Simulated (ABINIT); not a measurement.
# MoPd (R-3m) in ABINIT: reference runs

How does MoPd come out in PBE? The cell is run as given.

All numbers are computed with ABINIT 10.8.3 (patched build); they aren't measurements. Logs are shortened: lines on timing, memory, paths and dates and some standing lists are left out, and cuts for length are marked. The log counts tension as positive stress, the text compression.

## 1. The crystal as given

The structure is trigonal, space group R-3m (No. 166). Conventional cell: a = 2.775 Å, b = 2.775 Å, c = 13.934 Å, α = 90.00°, β = 90.00°, γ = 120.00°. Pd (site symmetry -3m) is surrounded by 6 Pd at 2.78 Å and 6 Mo at 2.82 Å. Mo (site symmetry -3m) is surrounded by 6 Mo at 2.78 Å and 6 Pd at 2.82 Å.

The cell comes from a database or a generator and needn't be the stable form of this composition.

## 2. Single point, PBE

The input, run.abi:

```
pp_dirpath "./"
pseudos "Pd.GGA_PBE-JTH.xml, Mo.GGA_PBE-JTH.xml"

acell 3*1.0 Angstrom
rprim
     1.3876679665     0.8011704740     4.6447711807
    -1.3876679665     0.8011704740     4.6447711807
     0.0000000000    -1.6023409480     4.6447711807
ntypat 2
znucl 46 42
natom 2
typat 1 2
xred
     0.5000000000     0.5000000000     0.5000000000
     0.0000000000     0.0000000000     0.0000000000

ecut 22.0
pawecutdg 44.0
pawxcdev 0

kptopt 1
ngkpt 11 11 11
nshiftk 1
shiftk 0.0 0.0 0.0

ixc 11

nband 20
occopt 3
tsmear 0.05 eV

nstep 100
tolvrs 1.0e-9

iomode 3
prtwf 0
prtden 0
prteig 0
prtebands 0
enunit 1
```

Potentials or basis: JTH PAW PBE v2.0.

Run with:

```
> abinit run.abi > log 2>&1
```

run.abo:

```text
.Version 10.8.3 of ABINIT
 Symmetries : space group R-3 m (#166); Bravais hR (rhombohedral)
================================================================================
 Values of the parameters that define the memory need of the present run
     intxc =       0    ionmov =       0      iscf =      17    lmnmax =      18
     lnmax =       6     mgfft =      40  mpssoang =       3    mqgrid =    3001
     natom =       2  nloc_mem =       2    nspden =       1   nspinor =       1
    nsppol =       1      nsym =      12    n1xccc =       1    ntypat =       2
    occopt =       3   xclevel =       2
       mpw =        1062          nfft =       64000          nkpt =         146
 PAW method is used; the additional fine FFT grid is defined by:
   mgfftf=        60    nfftf =    216000
================================================================================
================================================================================

--------------------------------------------------------------------------------
------------- Echo of variables that govern the present computation ------------
--------------------------------------------------------------------------------
 -outvars: echo values of preprocessed input variables --------
            acell      1.8897261259E+00  1.8897261259E+00  1.8897261259E+00 Bohr
              amu      1.06420000E+02  9.59400000E+01
             ecut      2.20000000E+01 Hartree
           enunit           1
                       outvar_i_n : Printing only first  50 k-points.
              ixc          11
                       outvar_i_n : Printing only first  50 k-points.
         kptrlatt       11    0    0      0   11    0      0    0   11
          kptrlen      5.76908730E+01
            natom           2
            nband          20
            ngfft          40      40      40
          ngfftdg          60      60      60
             nkpt         146
            nstep         100
             nsym          12
           ntypat           2
                       prtocc : prtvol=0, do not print more k-points.
           occopt           3
        pawecutdg      4.40000000E+01 Hartree
         pawxcdev           0
           prtden           0
        prtebands           0
           prteig           0
            prtwf           0
            rprim      1.3876679665E+00  8.0117047400E-01  4.6447711807E+00
                      -1.3876679665E+00  8.0117047400E-01  4.6447711807E+00
                       0.0000000000E+00 -1.6023409480E+00  4.6447711807E+00
          spgroup         166
           tolvrs      1.00000000E-09
           tsmear      1.83746611E-03 Hartree
            typat      1  2
           useylm           1
                       outvars : Printing only first  50 k-points.
           xangst      0.0000000000E+00  0.0000000000E+00  6.9671567710E+00
                       0.0000000000E+00  0.0000000000E+00  0.0000000000E+00
            xcart      0.0000000000E+00  0.0000000000E+00  1.3166018174E+01
                       0.0000000000E+00  0.0000000000E+00  0.0000000000E+00
             xred      5.0000000000E-01  5.0000000000E-01  5.0000000000E-01
                       0.0000000000E+00  0.0000000000E+00  0.0000000000E+00
            znucl       46.00000   42.00000

================================================================================

 chkinp: Checking input parameters for consistency.

================================================================================
== DATASET  1 ==================================================================

--- !DatasetInfo
iteration_state: {dtset: 1, }
dimensions: {natom: 2, nkpt: 146, mband: 20, nsppol: 1, nspinor: 1, nspden: 1, mpw: 1062, }
cutoff_energies: {ecut:  22.0, pawecutdg:  44.0, }
electrons: {nelect:   3.20000000E+01, charge:   0.00000000E+00, occopt:   3.00000000E+00, tsmear:   1.83746611E-03, }
meta: {optdriver: 0, ionmov: 0, optcell: 0, iscf: 17, paral_kgb: 0, }
...

 Exchange-correlation functional for the present dataset will be:
  GGA: Perdew-Burke-Ernzerhof functional - ixc=11
  J.P.Perdew, K.Burke, M.Ernzerhof, PRL 77, 3865 (1996)

 Real(R)+Recip(G) space primitive vectors, cartesian coordinates (Bohr,Bohr^-1):
 R(1)=  2.6223124  1.5139928  8.7773454  G(1)=  0.1906714  0.1100842  0.0379766
 R(2)= -2.6223124  1.5139928  8.7773454  G(2)= -0.1906714  0.1100842  0.0379766
 R(3)=  0.0000000 -3.0279856  8.7773454  G(3)=  0.0000000 -0.2201684  0.0379766
 Unit cell volume ucvol=  2.0908490E+02 bohr^3
 Angles (23,13,12)=  3.28100756E+01  3.28100756E+01  3.28100756E+01 degrees

 Coarse grid specifications (used for wave-functions):

 getcut: wavevector=  0.0000  0.0000  0.0000  ngfft=  40  40  40
         ecut(hartree)=     22.000   => boxcut(ratio)=   2.04078

 Fine grid specifications (used for densities):

 getcut: wavevector=  0.0000  0.0000  0.0000  ngfft=  60  60  60
         ecut(hartree)=     44.000   => boxcut(ratio)=   2.16437

[... 63 lines left out ...]
 ETOT 35  -197.65727797120    -1.927E-11 9.311E-08 8.920E-10

 At SCF step   35       nres2   =  8.92E-10 < tolvrs=  1.00E-09 =>converged.

 Cartesian components of stress tensor (hartree/bohr^3)
  sigma(1 1)=  4.44602333E-05  sigma(3 2)=  0.00000000E+00
  sigma(2 2)=  4.44602339E-05  sigma(3 1)=  0.00000000E+00
  sigma(3 3)=  4.96778668E-05  sigma(2 1)=  0.00000000E+00

--- !ResultsGS
iteration_state: {dtset: 1, }
comment   : Summary of ground state results
lattice_vectors:
- [  2.6223124,   1.5139928,   8.7773454, ]
- [ -2.6223124,   1.5139928,   8.7773454, ]
- [  0.0000000,  -3.0279856,   8.7773454, ]
lattice_lengths: [   9.28496,    9.28496,    9.28496, ]
lattice_angles: [ 32.810,  32.810,  32.810, ] # degrees, (23, 13, 12)
lattice_volume:   2.0908490E+02
convergence: {deltae: -1.927E-11, res2:  8.920E-10, residm:  9.311E-08, diffor: null, }
etotal    :  -1.97657278E+02
entropy   :   0.00000000E+00
fermie    :   4.64344834E-01
cartesian_stress_tensor: # hartree/bohr^3
- [  4.44602333E-05,   0.00000000E+00,   0.00000000E+00, ]
- [  0.00000000E+00,   4.44602339E-05,   0.00000000E+00, ]
- [  0.00000000E+00,   0.00000000E+00,   4.96778668E-05, ]
pressure_GPa:  -1.3592E+00
xred      :
- [  5.0000E-01,   5.0000E-01,   5.0000E-01, Pd]
- [  0.0000E+00,   0.0000E+00,   0.0000E+00, Mo]
cartesian_forces: # hartree/bohr
- [ -0.00000000E+00,  -0.00000000E+00,  -0.00000000E+00, ]
- [ -0.00000000E+00,  -0.00000000E+00,  -0.00000000E+00, ]
force_length_stats: {min:   0.00000000E+00, max:   0.00000000E+00, mean:   0.00000000E+00, }
...

 Integrated electronic density in atomic spheres:
 ------------------------------------------------
 Atom  Sphere_radius  Integrated_density
    1        2.51165         16.98749415
    2        2.20740         11.23562019

================================================================================

 ----iterations are completed or convergence reached----

 Mean square residual over all n,k,spin=   60.421E-12; max=  93.107E-09
 reduced coordinates (array xred) for    2 atoms
       0.500000000000      0.500000000000      0.500000000000
       0.000000000000      0.000000000000      0.000000000000
 rms dE/dt=  0.0000E+00; max dE/dt=  0.0000E+00; dE/dt below (all hartree)
    1       0.000000000000      0.000000000000      0.000000000000
    2       0.000000000000      0.000000000000      0.000000000000

 cartesian coordinates (angstrom) at end:
    1      0.00000000000000     0.00000000000000     6.96715677105000
    2      0.00000000000000     0.00000000000000     0.00000000000000

 cartesian forces (hartree/bohr) at end:
    1     -0.00000000000000    -0.00000000000000    -0.00000000000000
    2     -0.00000000000000    -0.00000000000000    -0.00000000000000
 frms,max,avg= 0.0000000E+00 0.0000000E+00   0.000E+00  0.000E+00  0.000E+00 h/b

 cartesian forces (eV/Angstrom) at end:
    1     -0.00000000000000    -0.00000000000000    -0.00000000000000
    2     -0.00000000000000    -0.00000000000000    -0.00000000000000
 frms,max,avg= 0.0000000E+00 0.0000000E+00   0.000E+00  0.000E+00  0.000E+00 e/A
 length scales=  1.889726125908  1.889726125908  1.889726125908 bohr
              =  1.000000000000  1.000000000000  1.000000000000 angstroms
 Fermi (or HOMO) energy (eV) =  12.63547   Average Vxc (eV)= -12.54630
 Eigenvalues (   eV  ) for nkpt= 146  k points:
 kpt#   1, nband= 20, wtk=  0.00075, kpt=  0.0000  0.0000  0.0000 (reduced coord)
 -72.19471  -48.46541  -38.08282  -37.67368  -37.67368  -22.63225  -21.81957  -21.81957
   5.25372    7.13090    9.42971    9.42971   10.06198   10.29206   10.29206   12.53709
  12.53709   13.19064   15.15268   15.15268
 prteigrs : prtvol=0 or 1, do not print more k-points.

--- !EnergyTerms
iteration_state     : {dtset: 1, }
comment             : Components of total free energy in Hartree
kinetic             :  2.27190598303714E+01
hartree             :  2.66559858088047E+01
xc                  : -8.12566347041108E+00
Ewald energy        : -1.57831956242510E+02
psp_core            :  1.12097477490292E+01
local_psp           : -9.10613402749017E+01
PAW spherical_terms : -1.22225867661970E+00
internal            : -1.97656425276237E+02
'-kT*entropy'       : -8.41249307123169E-04
total_energy        : -1.97657266525544E+02
total_energy_eV     : -5.37852822375139E+03
...

--- !EnergyTermsDC
iteration_state     : {dtset: 1, }
comment             : '"Double-counting" decomposition of free energy'
band_energy         : -1.64985622869429E+01
Ewald energy        : -1.57831956242510E+02
psp_core            :  1.12097477490292E+01
xc_dc               : -2.48330139786076E+01
PAW spherical_terms : -9.70265196286481E+00
internal            : -1.97656436721896E+02
'-kT*entropy'       : -8.41249307123169E-04
total_energy_dc     : -1.97657277971203E+02
total_energy_dc_eV  : -5.37852853520364E+03
...

--- !EnergyTermsWithPAWCore
iteration_state     : {dtset: 1, }
comment             : 'Components of total free energy, including PAW core contributions'
Total energy        : -9.09503983950960E+03
Total energy DC     : -9.09503985095526E+03
Total energy (eV)   : -2.47488641995481E+05
Total energy DC (eV): -2.47488642306933E+05
...

 Cartesian components of stress tensor (hartree/bohr^3)
  sigma(1 1)=  4.44602333E-05  sigma(3 2)=  0.00000000E+00
  sigma(2 2)=  4.44602339E-05  sigma(3 1)=  0.00000000E+00
  sigma(3 3)=  4.96778668E-05  sigma(2 1)=  0.00000000E+00

-Cartesian components of stress tensor (GPa)         [Pressure= -1.3592E+00 GPa]
- sigma(1 1)=  1.30806523E+00  sigma(3 2)=  0.00000000E+00
- sigma(2 2)=  1.30806524E+00  sigma(3 1)=  0.00000000E+00
- sigma(3 3)=  1.46157330E+00  sigma(2 1)=  0.00000000E+00

== END DATASET(S) ==============================================================
================================================================================

 -outvars: echo values of variables after computation  --------
            acell      1.8897261259E+00  1.8897261259E+00  1.8897261259E+00 Bohr
           etotal     -1.9765727797E+02
            fcart     -0.0000000000E+00 -0.0000000000E+00 -0.0000000000E+00
                      -0.0000000000E+00 -0.0000000000E+00 -0.0000000000E+00
            rprim      1.3876679665E+00  8.0117047400E-01  4.6447711807E+00
                      -1.3876679665E+00  8.0117047400E-01  4.6447711807E+00
                       0.0000000000E+00 -1.6023409480E+00  4.6447711807E+00
           strten      4.4460233319E-05  4.4460233935E-05  4.9677866793E-05
                       0.0000000000E+00  0.0000000000E+00  0.0000000000E+00
           xangst      0.0000000000E+00  0.0000000000E+00  6.9671567710E+00
                       0.0000000000E+00  0.0000000000E+00  0.0000000000E+00
             xred      5.0000000000E-01  5.0000000000E-01  5.0000000000E-01
                       0.0000000000E+00  0.0000000000E+00  0.0000000000E+00
 Calculation completed.
```

Run time: 8.5 min. Hardware: 1 thread of Intel Xeon Platinum 8375C at 2.90GHz (Ice Lake), shared host; peak memory 0.28 GiB.

Results:

```
Free energy                                           : -5378.5285 eV
Pressure                                              : -1.4 GPa
Band gap on the k mesh                                : none (metal or under the smearing width)
Valence electrons inside the program's atomic spheres : Pd 16.99; Mo 11.24
```

Stress tensor (GPa, compression positive):
```
-1.31  0.00  0.00
 0.00 -1.31  0.00
 0.00  0.00 -1.46
```
